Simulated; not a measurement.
# LaZn3P3: the cell at several levels of theory

Cell and atoms of LaZn3P3 (database structure) are relaxed in turn with PBE and r2SCAN.

The runs shown are made with an electronic-structure code. PAW datasets, plane waves, zero pressure. No spin polarisation and no zero-point or thermal motion.

### 1 Starting point

It is hexagonal, P6_3/mmc (No. 194); a = 4.049 Å, c = 20.184 Å in the conventional setting, 20.47 Å³ an atom. Near La stand 6 P at 2.96 Å; near Zn stand 3 P at 2.34 Å; near Zn stand 4 P at 2.40–2.48 Å; near P stand 3 Zn at 2.48 Å and 3 La at 2.96 Å; near P stand 5 Zn at 2.34–2.40 Å.

Coordinates:

```cif
data_structure
_symmetry_space_group_name_H-M 'P6_3/mmc'
_symmetry_Int_Tables_number 194
_cell_length_a 4.0490
_cell_length_b 4.0490
_cell_length_c 20.1838
_cell_angle_alpha 90.000
_cell_angle_beta 90.000
_cell_angle_gamma 120.000
_cell_volume 286.57
loop_
_atom_site_label
_atom_site_type_symbol
_atom_site_symmetry_multiplicity
_atom_site_Wyckoff_symbol
_atom_site_fract_x
_atom_site_fract_y
_atom_site_fract_z
_atom_site_occupancy
La1 La 2 a 0.00000 0.00000 0.50000 1
Zn1 Zn 2 d 0.66667 0.33333 0.25000 1
Zn2 Zn 4 f 0.66667 0.33333 0.63116 1
P1 P 4 f 0.66667 0.33333 0.08964 1
P2 P 2 c 0.66667 0.33333 0.75000 1
```

### 2 Relaxing with PBE

The input, input.yaml:

```yaml
crystal:
  lattice:
    - [4.049012186, 0.0, 0.0]
    - [-2.024506093, 3.5065474133, 0.0]
    - [0.0, 0.0, 20.18381147]
  atoms:
    - { symbol: La, position: [0.0, 0.0, 0.5] }
    - { symbol: La, position: [0.0, 0.0, 0.0] }
    - { symbol: Zn, position: [0.66666667, 0.33333333, 0.25] }
    - { symbol: Zn, position: [0.33333333, 0.66666667, 0.75] }
    - { symbol: Zn, position: [0.66666667, 0.33333333, 0.63115875] }
    - { symbol: Zn, position: [0.33333333, 0.66666667, 0.36884125] }
    - { symbol: Zn, position: [0.33333333, 0.66666667, 0.13115875] }
    - { symbol: Zn, position: [0.66666667, 0.33333333, 0.86884125] }
    - { symbol: P, position: [0.66666667, 0.33333333, 0.08963959] }
    - { symbol: P, position: [0.33333333, 0.66666667, 0.91036041] }
    - { symbol: P, position: [0.33333333, 0.66666667, 0.58963959] }
    - { symbol: P, position: [0.66666667, 0.33333333, 0.41036041] }
    - { symbol: P, position: [0.66666667, 0.33333333, 0.75] }
    - { symbol: P, position: [0.33333333, 0.66666667, 0.25] }
kpoints:
  mp_grid: { grid: [6, 6, 2] }
hamiltonian:
  xc: pbe
scf:
  occupations: { method: fermi_dirac, width: 0.02 }
relax:
  f_tol: 0.005
  cell: {}
output:
  write_density: true
  write_potential: true
  elf: true
  volumetric_format: npy
```

Output, shortened:

```text
[...]
Pseudopotentials: kind: paw
Pseudopotential: La, paw, valence charge 11, recommended cutoff 420 eV (normal), La.paw
Pseudopotential: Zn, paw, valence charge 12, recommended cutoff 420 eV (normal), Zn.paw
Pseudopotential: P, paw, valence charge 5, recommended cutoff 420 eV (normal), P.paw
Functional definition: PBE
[...]
Crystal: 14 atoms, lattice volume = 286.571 Å³
Basis set: ecut = 420 eV, 5623 PW (Γ), exchange–correlation on 60×60×270 points (8 copies of the dense FFT grid, shifted against one another)
Bands: 76, of which v1, the nominal top of the filled ones, is band 62 counted from 1 (61 counted from 0)
Symmetry: 24 space group operations
Space group: P63/mmc (ITA 194), of the structure as read, at distance tolerance 6.6e-5 Å
k-points: 14 of 72
[...]
SCF iter   1: F=—  HF=-36957.384544 eV  |F-HF|=—  |Δ(HF+E_count)|=         —  Δρ=2.00e-3  dr2=6.31e-2  ethr=1.77e-3  ⟨swp⟩=10.2  Hψ=5442  notcnv=0  defer=2
[...]
relax step   1: F+E_penalty+E_count = -36957.36537660 eV  Δ(F+E_penalty+E_count) = +0.000e0 eV  max|allowed force component| = 7.148e-2 eV/Å  Δτ_max = 0.0000 Å  P = +1.125 GPa  Ω = 286.571 Å³  (9 SCF iters, dr2 threshold 1.00e-7 eV, accepted)
[...]
  F+E_penalty+E_count = -36957.38468954 eV   max|allowed force component| = 1.840e-3 eV/Å   (the final SCF, on the basis selected at the relaxed cell)
  cell:  # Å, volume = 291.0279 Å³
    - [4.075244803693646, -6.308280129439482e-34, -7.491082653709385e-34]
    - [-2.037622401846823, 3.529265526639225, 9.37939501208422e-34]
    - [-3.734209556386019e-33, 3.2428661937036476e-33, 20.23468893235958]
  atoms:
    - { symbol: La, position: [8.85083933188525e-34, -7.3558693415819e-35, 0.5] }
    - { symbol: La, position: [5.374091482630173e-34, -2.9325399108439886e-34, -3.0695099361386618e-21] }
    - { symbol: Zn, position: [0.6666666666666665, 0.33333333333333337, 0.25] }
    - { symbol: Zn, position: [0.33333333333333337, 0.6666666666666667, 0.7500000000000001] }
    - { symbol: Zn, position: [0.6666666666666665, 0.33333333333333337, 0.6304964686705798] }
    - { symbol: Zn, position: [0.33333333333333337, 0.6666666666666667, 0.36950353132942027] }
    - { symbol: Zn, position: [0.33333333333333337, 0.6666666666666667, 0.1304964686705798] }
    - { symbol: Zn, position: [0.6666666666666665, 0.33333333333333337, 0.8695035313294202] }
    - { symbol: P, position: [0.6666666666666665, 0.33333333333333337, 0.08893778331335896] }
    - { symbol: P, position: [0.33333333333333337, 0.6666666666666667, 0.9110622166866411] }
    - { symbol: P, position: [0.33333333333333337, 0.6666666666666667, 0.588937783313359] }
    - { symbol: P, position: [0.6666666666666665, 0.33333333333333337, 0.41106221668664106] }
    - { symbol: P, position: [0.6666666666666665, 0.33333333333333337, 0.7500000000000001] }
    - { symbol: P, position: [0.33333333333333337, 0.6666666666666667, 0.25] }
```

It took 38 s on 1 × NVIDIA H100 80GB HBM3 with 2 threads of AMD EPYC 7R13 (Zen 3), shared host; peak host memory 1.4 GiB.

Ionic steps:

| step | energy change (meV/atom) | largest force (eV/Å) | pressure (GPa) | volume (Å³/atom) |
| --- | --- | --- | --- | --- |
| 1 | 0.0 | 0.0715 | 1.12 | 20.469 |
| 2 | -1.2 | 0.0517 | 0.20 | 20.711 |
| 3 | -1.3 | 0.0201 | 0.06 | 20.767 |
| 4 | -1.3 | 0.0019 | -0.02 | 20.788 |
| 5 | -1.4 | 0.0018 | -0.02 | 20.788 |

Step 5 solves the same cell on a plane-wave basis chosen anew, so the energy can jump there without a move.

The table lists every geometry solved, with passes on a fresh basis, whose energies don't compare exactly with the rows above.

```
                         before     after   change
                a (Å)     4.049     4.075  +0.65 %
                c (Å)    20.184    20.235  +0.25 %
     volume (Å³/atom)    20.469    20.788  +1.56 %
shortest distance (Å)     2.338     2.353  +0.65 %
          space group  P6_3/mmc  P6_3/mmc     same
```

Density in a lattice plane of the grid's cell (edges 4.08 and 20.23 Å, at 0.333 of the third edge), which holds Zn and P.

Ten even steps from '0' (0.04 e/Å³) to '9' (41.00 e/Å³):
```
000000
000000
000020
000000
000000
000000
000020
000000
000000
000000
000000
000000
000000
000000
000090
000000
000000
000000
000000
000000
```
Columns run along the first of these edges and rows up along the second, over one cell in 6 and 20 even steps from the bottom left corner. Atoms in the plane (fractional): Zn at (0.67, 0.25), Zn at (0.67, 0.63), Zn at (0.67, 0.87), P at (0.67, 0.09), P at (0.67, 0.41), P at (0.67, 0.75).

ELF in the same plane.

Ten even steps from ' ' (0.00) to '@' (0.85):
```
::--::......
**%%**::..::
::::::..  ..
--..--##@@##
**::**%%  %%
--..--##@@##
::::::..  ..
**%%**::..::
::--::......
::**::..++..
::  ::@@@@@@
**::**%%  %%
::..::++##++
--==--......
**##**..  ..
--==--......
::..::++##++
**::**%%  %%
::  ::@@@@@@
::**::..++..
```
Columns run along the first of these edges and rows up along the second, over one cell in 6 and 20 even steps from the bottom left corner. Atoms in the plane (fractional): Zn at (0.67, 0.25), Zn at (0.67, 0.63), Zn at (0.67, 0.87), P at (0.67, 0.09), P at (0.67, 0.41), P at (0.67, 0.75).

Both are smooth fields of the valence electrons: close to the nuclei they are not physical.

Outside the cores ELF peaks at 0.89 on the P–Zn line, 0.9 Å from P; 0.88 beside P, off the lines to its neighbours, 1.0 Å from P; 0.82 in the shell around P, 0.9 Å from P.

### 3 r2SCAN: cell and atoms

It starts from the cell of step 2.

The input, input.yaml:

```yaml
crystal:
  lattice:
    - [4.0752448037, 0.0, 0.0]
    - [-2.0376224018, 3.5292655266, 0.0]
    - [0.0, 0.0, 20.2346889324]
  atoms:
    - { symbol: La, position: [0.0, 0.0, 0.5] }
    - { symbol: La, position: [0.0, 0.0, 0.0] }
    - { symbol: Zn, position: [0.6666666667, 0.3333333333, 0.25] }
    - { symbol: Zn, position: [0.3333333333, 0.6666666667, 0.75] }
    - { symbol: Zn, position: [0.6666666667, 0.3333333333, 0.6304964687] }
    - { symbol: Zn, position: [0.3333333333, 0.6666666667, 0.3695035313] }
    - { symbol: Zn, position: [0.3333333333, 0.6666666667, 0.1304964687] }
    - { symbol: Zn, position: [0.6666666667, 0.3333333333, 0.8695035313] }
    - { symbol: P, position: [0.6666666667, 0.3333333333, 0.0889377833] }
    - { symbol: P, position: [0.3333333333, 0.6666666667, 0.9110622167] }
    - { symbol: P, position: [0.3333333333, 0.6666666667, 0.5889377833] }
    - { symbol: P, position: [0.6666666667, 0.3333333333, 0.4110622167] }
    - { symbol: P, position: [0.6666666667, 0.3333333333, 0.75] }
    - { symbol: P, position: [0.3333333333, 0.6666666667, 0.25] }
kpoints:
  mp_grid: { grid: [6, 6, 2] }
hamiltonian:
  xc: r2scan
scf:
  occupations: { method: fermi_dirac, width: 0.02 }
relax:
  f_tol: 0.005
  cell: {}
```

Output:

```text
Engine: dft, x86_64-unknown-linux-gnu
Pseudopotentials: kind: paw
Pseudopotential: La, paw, valence charge 11, recommended cutoff 500 eV (meta_gga), La.paw
Pseudopotential: Zn, paw, valence charge 12, recommended cutoff 500 eV (meta_gga), Zn.paw
Pseudopotential: P, paw, valence charge 5, recommended cutoff 500 eV (meta_gga), P.paw
Functional definition: r2SCAN
  parameter k0 = 0.174
  parameter k1 = 0.065
  parameter a1 = 4.9479
  exchange = r2scan_x(k0 = k0, k1 = k1, a1 = a1)
  correlation = r2scan_c
Crystal: 14 atoms, lattice volume = 291.028 Å³
Basis set: ecut = 500 eV, 7423 PW (Γ), exchange–correlation on 120×120×600 points (64 copies of the dense FFT grid, shifted against one another)
Bands: 76, of which v1, the nominal top of the filled ones, is band 62 counted from 1 (61 counted from 0)
Symmetry: 24 space group operations
Space group: P63/mmc (ITA 194), of the structure as read, at distance tolerance 6.6e-5 Å
k-points: 14 of 72
Non-local potential: La, projectors of the file, l = 0: 3, l = 1: 2, l = 2: 2, l = 3: 3
Non-local potential: Zn, projectors of the file, l = 0: 2, l = 1: 2, l = 2: 3, l = 3: 1
Non-local potential: P, projectors of the file, l = 0: 2, l = 1: 2, l = 2: 2
PAW form: soft (Blöchl's): semilocal exchange-correlation on the pseudo side does not see the compensation charge
PAW frozen core: La, regenerated for the run's functional (the file was generated under x = pbe(κ = 0.804, μ = 0.2195149727645171), c = pbe(β = 0.06672455060314922))
PAW frozen core: Zn, regenerated for the run's functional (the file was generated under x = pbe(κ = 0.804, μ = 0.2195149727645171), c = pbe(β = 0.06672455060314922))
PAW frozen core: P, regenerated for the run's functional (the file was generated under x = pbe(κ = 0.804, μ = 0.2195149727645171), c = pbe(β = 0.06672455060314922))
PAW one-centre angular grid: La, 974 points (default); XC on 160 Gauss nodes
PAW one-centre angular grid: Zn, 590 points (default); XC on 261 of its mesh's 2673 points in the sphere
PAW one-centre angular grid: P, 302 points (default); XC on 160 Gauss nodes
Initial density: superposition of atomic densities (neutral atoms: chi_scale 0, normalization atom), corrected by the library's trained network
Initial wavefunctions: pseudopotential atomic-orbital guess
Functional: x = r2scan, c = r2scan; τ floored in thin density (d = 2e-4 eV/Å³)
SCF iter   1: F=—  HF=-37048.856857 eV  |F-HF|=—  |Δ(HF+E_count)|=         —  Δρ=1.47e-2  dr2=7.86e-1  dr2_τ=4.47e-2  ethr=1.77e-3  ⟨swp⟩=9.9  Hψ=5666  notcnv=0  defer=8
preconditioner: auto → Resta (q_TF=auto, 2.367 Å⁻¹)  ε∞=6.7  [insulator: Δε(μ)=0.667 eV  Ē_g=10.013 eV  σ=0.020 eV  W_gap=1.00  n_scr=80 (ndim 8)  ℏωp=23.8 eV  f_vac=0.020  D(μ)=0.00/eV (n_scr^D=0)  ε∞_Penn≈6.7]
SCF iter   2: F=—  HF=-37048.882146 eV  |F-HF|=—  |Δ(HF+E_count)|=   2.53e-2  Δρ=2.94e-3  dr2=6.65e-2  dr2_τ=2.86e-3  ethr=6.34e-4  ⟨swp⟩=4.3  Hψ=2157  notcnv=0  defer=107
SCF iter   3: F=—  HF=-37048.861684 eV  |F-HF|=—  |Δ(HF+E_count)|=   2.05e-2  Δρ=3.11e-3  dr2=3.13e-2  dr2_τ=3.78e-4  ethr=5.37e-5  ⟨swp⟩=4.7  Hψ=2052  notcnv=0  defer=51
automatic band count: iteration 3 solves 72 bands in place of 76: the levels show a gap, and the empty bands left out lie too high to hold charge; the band table lists the bands solved (type scf.n_extra_bands for more)
SCF iter   4: F=—  HF=-37048.857464 eV  |F-HF|=—  |Δ(HF+E_count)|=   4.22e-3  Δρ=7.77e-4  dr2=2.68e-3  dr2_τ=4.69e-5  ethr=2.52e-5  ⟨swp⟩=5.7  Hψ=2294  notcnv=0  defer=51
SCF iter   5: F=—  HF=-37048.857514 eV  |F-HF|=—  |Δ(HF+E_count)|=   5.05e-5  Δρ=2.79e-4  dr2=5.53e-4  dr2_τ=4.36e-6  ethr=2.16e-6  ⟨swp⟩=3.6  Hψ=2030  notcnv=0  defer=52
SCF iter   6: F=—  HF=-37048.857639 eV  |F-HF|=—  |Δ(HF+E_count)|=   1.25e-4  Δρ=3.04e-4  dr2=2.30e-4  dr2_τ=3.16e-6  ethr=4.46e-7  ⟨swp⟩=2.4  Hψ=1803  notcnv=0  defer=52
SCF iter   7: F=—  HF=-37048.857482 eV  |F-HF|=—  |Δ(HF+E_count)|=   1.58e-4  Δρ=8.78e-5  dr2=5.10e-5  dr2_τ=9.10e-7  ethr=1.85e-7  ⟨swp⟩=2.0  Hψ=1650  notcnv=0  defer=52
SCF iter   8: F=—  HF=-37048.857641 eV  |F-HF|=—  |Δ(HF+E_count)|=   1.60e-4  Δρ=3.19e-5  dr2=3.66e-6  dr2_τ=6.38e-8  ethr=4.11e-8  ⟨swp⟩=2.1  Hψ=1585  notcnv=0  defer=52
SCF iter   9: F=—  HF=-37048.857644 eV  |F-HF|=—  |Δ(HF+E_count)|=   2.46e-6  Δρ=6.45e-6  dr2=2.08e-7  dr2_τ=3.23e-9  ethr=2.95e-9  ⟨swp⟩=2.1  Hψ=1781  notcnv=0  defer=52
SCF iter  10: F=-37048.857644 eV  HF=-37048.857644 eV  |F-HF|=7.28e-10  |Δ(HF+E_count)|=   1.10e-7  Δρ=2.08e-6  dr2=1.41e-8  dr2_τ=1.63e-10  ethr=8.06e-11  ⟨swp⟩=5.1  Hψ=3944  notcnv=0
SCF 1 converged in 10 iterations: F = -37048.857644 eV  dr2 = 1.41e-8
relax step   1: F+E_penalty+E_count = -37048.85764406 eV  Δ(F+E_penalty+E_count) = +0.000e0 eV  max|allowed force component| = 9.582e-2 eV/Å  Δτ_max = 0.0000 Å  P = -1.133 GPa  Ω = 291.028 Å³  (10 SCF iters, dr2 threshold 1.00e-7 eV, accepted)
[... 15 lines left out ...]
relax step   2: F+E_penalty+E_count = -37048.88073849 eV  Δ(F+E_penalty+E_count) = -2.309e-2 eV  max|allowed force component| = 2.178e-2 eV/Å  Δτ_max = 0.0249 Å  P = -0.413 GPa  Ω = 288.112 Å³  energy of the carried Pulay correction = +5.919e-4 eV  (7 SCF iters, dr2 threshold 1.40e-6 eV, accepted)
[... 12 lines left out ...]
relax step   3: F+E_penalty+E_count = -37048.88344156 eV  Δ(F+E_penalty+E_count) = -2.703e-3 eV  max|allowed force component| = 2.459e-2 eV/Å  Δτ_max = 0.0059 Å  P = +0.175 GPa  Ω = 285.972 Å³  energy of the carried Pulay correction = +1.030e-3 eV  (6 SCF iters, dr2 threshold 9.35e-7 eV, accepted)
[... 11 lines left out ...]
relax step   4: F+E_penalty+E_count = -37048.88378940 eV  Δ(F+E_penalty+E_count) = -3.478e-4 eV  max|allowed force component| = 5.185e-3 eV/Å  Δτ_max = 0.0034 Å  P = -0.003 GPa  Ω = 286.547 Å³  energy of the carried Pulay correction = +9.121e-4 eV  (6 SCF iters, dr2 threshold 9.25e-8 eV, accepted)
[... 11 lines left out ...]
relax step   5: F+E_penalty+E_count = -37048.88379959 eV  Δ(F+E_penalty+E_count) = -1.019e-5 eV  max|allowed force component| = 7.651e-4 eV/Å  Δτ_max = 0.0006 Å  P = +0.000 GPa  Ω = 286.558 Å³  energy of the carried Pulay correction = +9.100e-4 eV  (6 SCF iters, dr2 threshold 1.68e-9 eV, accepted)
[... 10 lines left out ...]
relax step   6: F+E_penalty+E_count = -37048.88293073 eV  Δ(F+E_penalty+E_count) = +8.689e-4 eV  max|allowed force component| = 7.692e-4 eV/Å  Δτ_max = 0.0000 Å  P = -0.002 GPa  Ω = 286.558 Å³  stress off target by 6.57e-3 GPa  SCF on the basis re-selected at this cell (its energy is not comparable with the rows above)  (5 SCF iters)
basis re-selected at this cell: Δ(F+E_penalty+E_count) = +8.689e-4 eV, ΔP = -0.002 GPa vs the last step (what re-selecting the basis moved, of the pressure what is left beyond the Pulay correction that the steps carried, after the strain that the cell walked since its last selection, with what the two solves' SCF thresholds leave and, on support functions, any second-order correction that the steps lacked; it is no measure of the basis error at this ecutwfc). This SCF's stress stands 6.57e-3 GPa from its target on what of the cell is left free (relax.cell.stress_tol is 5.00e-2 GPa) and its largest allowed force component is 7.69e-4 eV/Å (relax.f_tol is 5.00e-3 eV/Å): within both
SCF converged after 5 iterations
Free energy (F): -37048.882931 eV
Harris-Foulkes:  -37048.882931 eV  (|F-HF|=7.28e-12)
Internal energy: -37048.882928 eV  (E = F + TS)
E sigma→0 (E₀):  -37048.882929 eV
Entropy (-TS):   -0.000003 eV (-0.000 meV/atom)
Fermi energy:    8.886719 eV
--- Per-component energies (eV) ---
  E_band       = 67.541367
  E_kinetic    = 1588.603520
  E_local      = -12481.826532  (includes V_loc(G=0)·N_el)
  E_nonlocal   = 4086.067411
  E_hartree    = 5239.614900
  E_xc         = -1362.567267
  E_vxc        = -1037.705645  (∫ρ·V_xc dr)
  E_paw        = -25420.879109  (= ΣΔE_a)
  E_vpaw       = -2617.978787  (= ΣTr[D̂ρ^β])
  E_aug_tail   = -0.000383  (compensation charges beyond the density's cutoff)
  E_vtau       = 51.152751  (kinetic-family band-sum trace: ∫τ·v_τ [+ j·A + Jᵃ·Aᵃ] dr)
  E_ewald      = -8696.391727
  E_core_change = -1.503741  (= ΣΔE_core)
  E_smearing   = -0.000003  (= −TS)
  E_closure    = -0.000000  (closes the sum)
  Σ components = -37048.882931   (vs F -37048.882931, Δ=0.00e0)
--- Forces (eV/Å), atoms counted from 1 ---
  atom   1  La     0.00000000    -0.00000000     0.00000000
  atom   2  La     0.00000000     0.00000000     0.00000000
  atom   3  Zn     0.00000000    -0.00000000     0.00000000
  atom   4  Zn    -0.00000000     0.00000000     0.00000000
  atom   5  Zn     0.00000000    -0.00000000     0.00076921
  atom   6  Zn     0.00000000     0.00000000    -0.00076921
  atom   7  Zn     0.00000000     0.00000000     0.00076921
  atom   8  Zn     0.00000000    -0.00000000    -0.00076921
  atom   9  P      0.00000000    -0.00000000    -0.00012971
  atom  10  P     -0.00000000     0.00000000     0.00012971
  atom  11  P     -0.00000000     0.00000000    -0.00012971
  atom  12  P      0.00000000    -0.00000000     0.00012971
  atom  13  P     -0.00000000    -0.00000000     0.00000000
  atom  14  P      0.00000000     0.00000000     0.00000000
  max |Σ_I F_I| component: 1.08e-19 eV/Å
--- Stress (GPa, compression-positive) ---
        0.000054       0.000000       0.000000
       -0.000000       0.000054       0.000000
        0.000000       0.000000      -0.006572
  P = ⅓ Tr σ = -0.0022 GPa (-0.022 kbar)
--- Band table (eV; the first three rows and the last of 14) ---
  k-point 0: bands = ["-25.0310", "-25.0310", "-8.7683", "-8.7679", "-8.1056", "-8.1056", "-8.1056", "-8.1056", "-3.4312", "-3.2269", "-2.9248", "-2.4420", "-2.1123", "-1.8172", "1.0329", "1.0707", "1.0707", "1.0729", "1.0823", "1.0823", "1.0831", "1.0831", "1.0963", "1.0963", "1.2278", "1.2278", "1.2363", "1.2363", "1.2615", "1.2833", "1.2833", "1.2918", "1.2918", "1.3861", "1.5966", "1.5966", "1.5986", "1.5986", "1.8926", "1.9026", "1.9026", "1.9030", "1.9030", "1.9608", "3.3258", "3.9840", "5.1503", "6.5306", "6.6974", "6.6974", "6.7355", "6.7355", "6.8589", "7.6117", "7.6117", "7.7739", "7.7739", "8.1680", "8.5173", "8.5173", "8.7078", "8.7078", "10.0548", "10.0898", "10.3919", "10.4509", "10.4898", "10.5908", "10.5908", "10.6515", "10.6515", "10.8929", "11.2088", "11.2088", "11.2270", "11.2270"]
[... 3 lines left out ...]
--- Relaxed structure (5 steps of the walk, 5 accepted, 1 SCFs on fresh bases) ---
  F+E_penalty+E_count = -37048.88293073 eV   max|allowed force component| = 7.692e-4 eV/Å   (the final SCF, on the basis selected at the relaxed cell)
  cell:  # Å, volume = 286.5576 Å³
    - [4.047950665851901, -2.8674189774336636e-11, 0.0]
    - [-2.023975332901118, 3.5056281099082165, 0.0]
    - [0.0, 0.0, 20.193465782431293]
  atoms:
    - { symbol: La, position: [5.559195587873867e-34, 1.058923216052382e-34, 0.49999999999999994] }
    - { symbol: La, position: [6.035053016979751e-34, 1.6955764379500006e-34, 3.827240071696407e-21] }
    - { symbol: Zn, position: [0.6666666666666665, 0.33333333333333326, 0.24999999999999997] }
    - { symbol: Zn, position: [0.3333333333333333, 0.6666666666666665, 0.7499999999999998] }
    - { symbol: Zn, position: [0.6666666666666665, 0.33333333333333326, 0.631410480555148] }
    - { symbol: Zn, position: [0.3333333333333333, 0.6666666666666665, 0.36858951944485185] }
    - { symbol: Zn, position: [0.3333333333333333, 0.6666666666666665, 0.1314104805551481] }
    - { symbol: Zn, position: [0.6666666666666665, 0.33333333333333326, 0.868589519444852] }
    - { symbol: P, position: [0.6666666666666665, 0.33333333333333326, 0.09006410686014425] }
    - { symbol: P, position: [0.3333333333333333, 0.6666666666666665, 0.9099358931398556] }
    - { symbol: P, position: [0.3333333333333333, 0.6666666666666665, 0.5900641068601442] }
    - { symbol: P, position: [0.6666666666666665, 0.33333333333333326, 0.4099358931398557] }
    - { symbol: P, position: [0.6666666666666665, 0.33333333333333326, 0.7499999999999998] }
    - { symbol: P, position: [0.3333333333333333, 0.6666666666666665, 0.24999999999999997] }
```

Run time: 49 s. Hardware: 1 × NVIDIA H100 80GB HBM3 with 2 threads of AMD EPYC 7R13 (Zen 3), shared host; peak host memory 1.4 GiB.

Ionic steps:

| step | energy change (meV/atom) | largest force (eV/Å) | pressure (GPa) | volume (Å³/atom) |
| --- | --- | --- | --- | --- |
| 1 | 0.0 | 0.0958 | -1.13 | 20.788 |
| 2 | -1.6 | 0.0218 | -0.41 | 20.579 |
| 3 | -1.8 | 0.0246 | 0.18 | 20.427 |
| 4 | -1.9 | 0.0052 | 0.00 | 20.468 |
| 5 | -1.9 | 0.0008 | 0.00 | 20.468 |
| 6 | -1.8 | 0.0008 | 0.00 | 20.468 |

Step 6 solves the same cell on a plane-wave basis chosen anew, so the energy can jump there without a move.

The table lists every geometry solved, with passes on a fresh basis, whose energies don't compare exactly with the rows above.

|  | before | after | change |
| --- | --- | --- | --- |
| a (Å) | 4.075 | 4.048 | -0.67 % |
| c (Å) | 20.235 | 20.193 | -0.20 % |
| volume (Å³/atom) | 20.788 | 20.468 | -1.54 % |
| shortest distance (Å) | 2.353 | 2.337 | -0.67 % |
| space group | P6_3/mmc | P6_3/mmc | same |

### 4 Results

| level | a (Å) | c (Å) | volume (Å³/atom) | space group | SCF geometries |
| --- | --- | --- | --- | --- | --- |
| PBE | 4.075 | 20.235 | 20.788 | P6_3/mmc | 5 |
| r2SCAN | 4.048 | 20.193 | 20.468 | P6_3/mmc | 6 |

The first relaxation changed the volume by +1.6 % from the start. r2SCAN gives the smallest cell and PBE the largest; they differ by 1.6 % in volume, a mean of 0.5 % in length.
